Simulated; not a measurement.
**Os: response to strain**

Aim: deform Os (equal xy, yz and zx engineering shear strains of -2 %) and compute stress, forces and field gradients with PAW and all-electron datasets made for the crystal.

Program: an electronic-structure code. Level of theory: DFT PBE, scalar-relativistic. These are calculated values, not measurements.

3 further runs of the same task are left out: 3 that didn't finish.

### 1 The starting structure

Symmetry: P6_3/mmc, No. 194, hexagonal system. Conventional cell: a = 2.734 Å, b = 2.734 Å, c = 4.320 Å, α = 90.00°, β = 90.00°, γ = 120.00°. Os (site symmetry -6m2) has 12 Os at 2.68 to 2.73 Å as nearest neighbours.

Coordinates:

```
CELL_PARAMETERS angstrom
2.73410 0.00000 0.00000
-1.36705 2.36780 0.00000
0.00000 0.00000 4.31970
ATOMIC_POSITIONS crystal
Os 0.33333 0.66667 0.25000
Os 0.66667 0.33333 0.75000
```

Atoms are numbered in the order of the input: Os1, Os2.

### 2 The deformed structure

Space group P6_3/mmc before, P-1 after.

### 3 Frozen-core PAW

Contents of input.yaml:

```yaml
crystal:
  lattice:
    - [2.7340999755, -0.0273409998, -0.0273409998]
    - [-1.3907279882, 2.3814705352, -0.0100075005]
    - [-0.043197, -0.043197, 4.3197]
  atoms:
    - { symbol: Os, position: [0.3333333333, 0.6666666667, 0.25] }
    - { symbol: Os, position: [0.6666666667, 0.3333333333, 0.75] }
kpoints:
  mp_grid: { grid: [15, 15, 9] }
scf:
  occupations: { method: fermi_dirac, width: 0.05 }
hamiltonian:
  xc: pbe
  pseudopotentials: { kind: paw }
output:
  forces: true
  stress: true
  eigenvalues: true
  efg: { contact_densities: true }
```

Launch:

```
dft run input.yaml --threads 1 --pin off --max-ram 3072MiB --backend cpu --events-out ev --progress --plain --runs-dir out
```

The program printed, cut to the lines that bear on the results:

```text
Os: output.efg is read without spin–orbit coupling, which moves field gradients at and beside such atoms by some per cent and up to a factor of two; PAW files take it under magnetization.noncollinear and magnetization.spin_orbit
[...]
Pseudopotentials: kind: paw
Pseudopotential: Os, paw, valence charge 16, recommended cutoff 420 eV (normal)
Functional definition: PBE
[...]
Crystal: 2 atoms, lattice volume = 27.956 Å³
Basis set: ecut = 420 eV, 555 PW (Γ), exchange–correlation on 40×40×60 points (8 copies of the dense FFT grid, shifted against one another)
Bands: 20, of which v1, the nominal top of the filled ones, is band 16 counted from 1 (15 counted from 0)
Symmetry: 2 space group operations
Space group: P-1 (ITA 2), of the structure as read, at distance tolerance 3.0e-5 Å
k-points: 1013 of 2025
[...]
SCF iter   1: F=—  HF=-22769.054204 eV  |F-HF|=—  |Δ(HF+E_count)|=         —  Δρ=9.38e-3  dr2=8.52e-3  ethr=1.77e-3  ⟨swp⟩=4.8  Hψ=79243  notcnv=0
[...]
SCF iter   6: F=-22769.058821 eV  HF=-22769.058821 eV  |F-HF|=4.33e-9  |Δ(HF+E_count)|=  1.86e-10  Δρ=2.55e-6  dr2=4.90e-9  ethr=2.41e-11  ⟨swp⟩=2.2  Hψ=71601  notcnv=0
[...]
SCF converged after 6 iterations
Free energy (F): -22769.058821 eV
[...]
E sigma→0 (E₀):  -22769.054540 eV
Entropy (-TS):   -0.008561 eV (-4.280 meV/atom)
Fermi energy:    26.032204 eV
[...]
--- Forces (eV/Å), atoms counted from 1 ---
  atom   1  Os     0.08777354     0.00148935     0.02009182
  atom   2  Os    -0.08777354    -0.00148935    -0.02009182
[...]
--- Stress (GPa, compression-positive) ---
        8.674426       5.696777       5.481952
        5.696777       8.877512       5.472762
        5.481951       5.472762       9.925076
  P = ⅓ Tr σ = 9.1590 GPa (91.590 kbar)
--- PAW observables at the nuclei: V_zz in 10²¹ V/m², potentials from the cell's mean, atoms counted from 1 ---
  atom   1  Os V_zz =    -6.957270   η = 0.3970   by run symmetry: allowed
            electrostatic potential = -15470.087272 V   contact ρ = 10311557.197702 e/Å³
  atom   2  Os V_zz =    -6.957270   η = 0.3970   by run symmetry: allowed
            electrostatic potential = -15470.087272 V   contact ρ = 10311557.197702 e/Å³
--- Band table (eV; the first three rows and the last of 1013) ---
  k-point 0: bands = ["-60.5590", "-60.4412", "-20.5844", "-19.6555", "-19.6257", "-19.4775", "-19.4600", "-19.3916", "15.0824", "18.2323", "22.7603", "23.2026", "23.2045", "23.6254", "24.0147", "24.4293", "24.5720", "26.0580", "27.6725", "27.7890"]
[...]
```

Run time: 22 s. Hardware: 1 thread of Arm Neoverse V2, shared host; peak memory 0.69 GiB.

Read from it: pressure 9.16 GPa; no gap; largest force 0.090 eV/Å; Vzz Os1 -6.96 (η = 0.40) (10²¹ V/m²).

### 4 Datasets made for this crystal

Edit input.yaml of step 3 so:

```diff
@@ -14,3 +14,3 @@
   xc: pbe
-  pseudopotentials: { kind: paw }
+  pseudopotentials: { kind: all_electron, datasets: crystal }
 output:
```

Launch:

```
dft run input.yaml --threads 1 --pin off --max-ram 3072MiB --backend cpu --events-out ev --progress --plain --runs-dir out
```

The program printed, cut to the lines that bear on the results:

```text
[...]
band count auto-derived: 13 (N_el = 16.0; filled up to band 8; 12 by the electrons, moments and atoms)
Os: output.efg is read without spin–orbit coupling, which moves field gradients at and beside such atoms by some per cent and up to a factor of two; PAW files take it under magnetization.noncollinear and magnetization.spin_orbit
[...]
Pseudopotentials: kind: all_electron
Pseudopotential: Os, paw, valence charge 30, recommended cutoff 340 eV (normal), Koelling and Harmon's equation, gaussian nucleus
[... 1 set-up line as earlier in the session ...]
[...]
Crystal: 2 atoms, lattice volume = 27.956 Å³
Basis set: ecut = 340 eV, 391 PW (Γ), exchange–correlation on 36×36×54 points (8 copies of the dense FFT grid, shifted against one another)
Bands: 13, of which v1, the nominal top of the filled ones, is band 8 counted from 1 (7 counted from 0)
[... 1 set-up line as earlier in the session ...]
[...]
  atom   1  Os     0.08783015     0.00149003     0.01971825
  atom   2  Os    -0.08783015    -0.00149003    -0.01971825
[...]
--- Stress (GPa, compression-positive) ---
        8.659276       5.692748       5.478630
        5.692748       8.862027       5.469540
        5.478630       5.469540       9.897601
  P = ⅓ Tr σ = 9.1396 GPa (91.396 kbar)
  It holds what live shells' own plane waves past their cutoff add
--- PAW observables at the nuclei: V_zz in 10²¹ V/m², potentials from the cell's mean, atoms counted from 1 ---
  atom   1  Os V_zz =    -7.008808   η = 0.3952   by run symmetry: allowed
            electrostatic potential = -15470.017009 V   contact ρ = 10306068.878508 e/Å³
  atom   2  Os V_zz =    -7.008808   η = 0.3952   by run symmetry: allowed
            electrostatic potential = -15470.017009 V   contact ρ = 10306068.878508 e/Å³
--- Band table (eV; the first three rows and the last of 1013) ---
  k-point 0: bands = ["21.8096", "24.9542", "29.4806", "29.9229", "29.9255", "30.3455", "30.7347", "31.1493", "31.2921", "32.7785", "34.3904"]
[...]
```

It took 83 s on 1 thread of Arm Neoverse V2, shared host; peak memory 1.4 GiB.

Result: pressure 9.14 GPa; no gap; largest force 0.090 eV/Å; Vzz Os1 -7.01 (η = 0.40) (10²¹ V/m²).

### 5 Side by side

Stress (GPa, compression positive):

```csv
method,xx,yy,zz,yz,xz,xy
PAW,8.67,8.88,9.93,5.47,5.48,5.70
crystal datasets,8.66,8.86,9.90,5.47,5.48,5.69
```

Forces (eV/Å):

```csv
atom,PAW x,PAW y,PAW z,crystal datasets x,crystal datasets y,crystal datasets z
Os1,0.088,0.001,0.020,0.088,0.001,0.020
Os2,-0.088,-0.001,-0.020,-0.088,-0.001,-0.020
```

| method | pressure (GPa) | largest force (eV/Å) | Vzz Os1 (10²¹ V/m²) | SCF cycles, all passes | time |
| --- | --- | --- | --- | --- | --- |
| PAW | 9.16 | 0.090 | -6.96 | 6 | 22 s |
| crystal datasets | 9.14 | 0.090 | -7.01 | 9 | 83 s |

### 6 What came out

```
                                quantity                                value
                                pressure  PAW 9.16, crystal datasets 9.14 GPa
largest shear or deviatoric stress (PAW)                             5.70 GPa
```

What this shows: The largest part of the stress beyond the pressure is 5.70 GPa in size, in the xy component; the atoms are carried along and not relaxed. No run of the undeformed cell stands beside it, so the pressure holds what the given cell had before the change. Spin-orbit coupling is left out, though the cell holds Os; in elements this heavy it can shift bands and gaps by tenths of an eV.
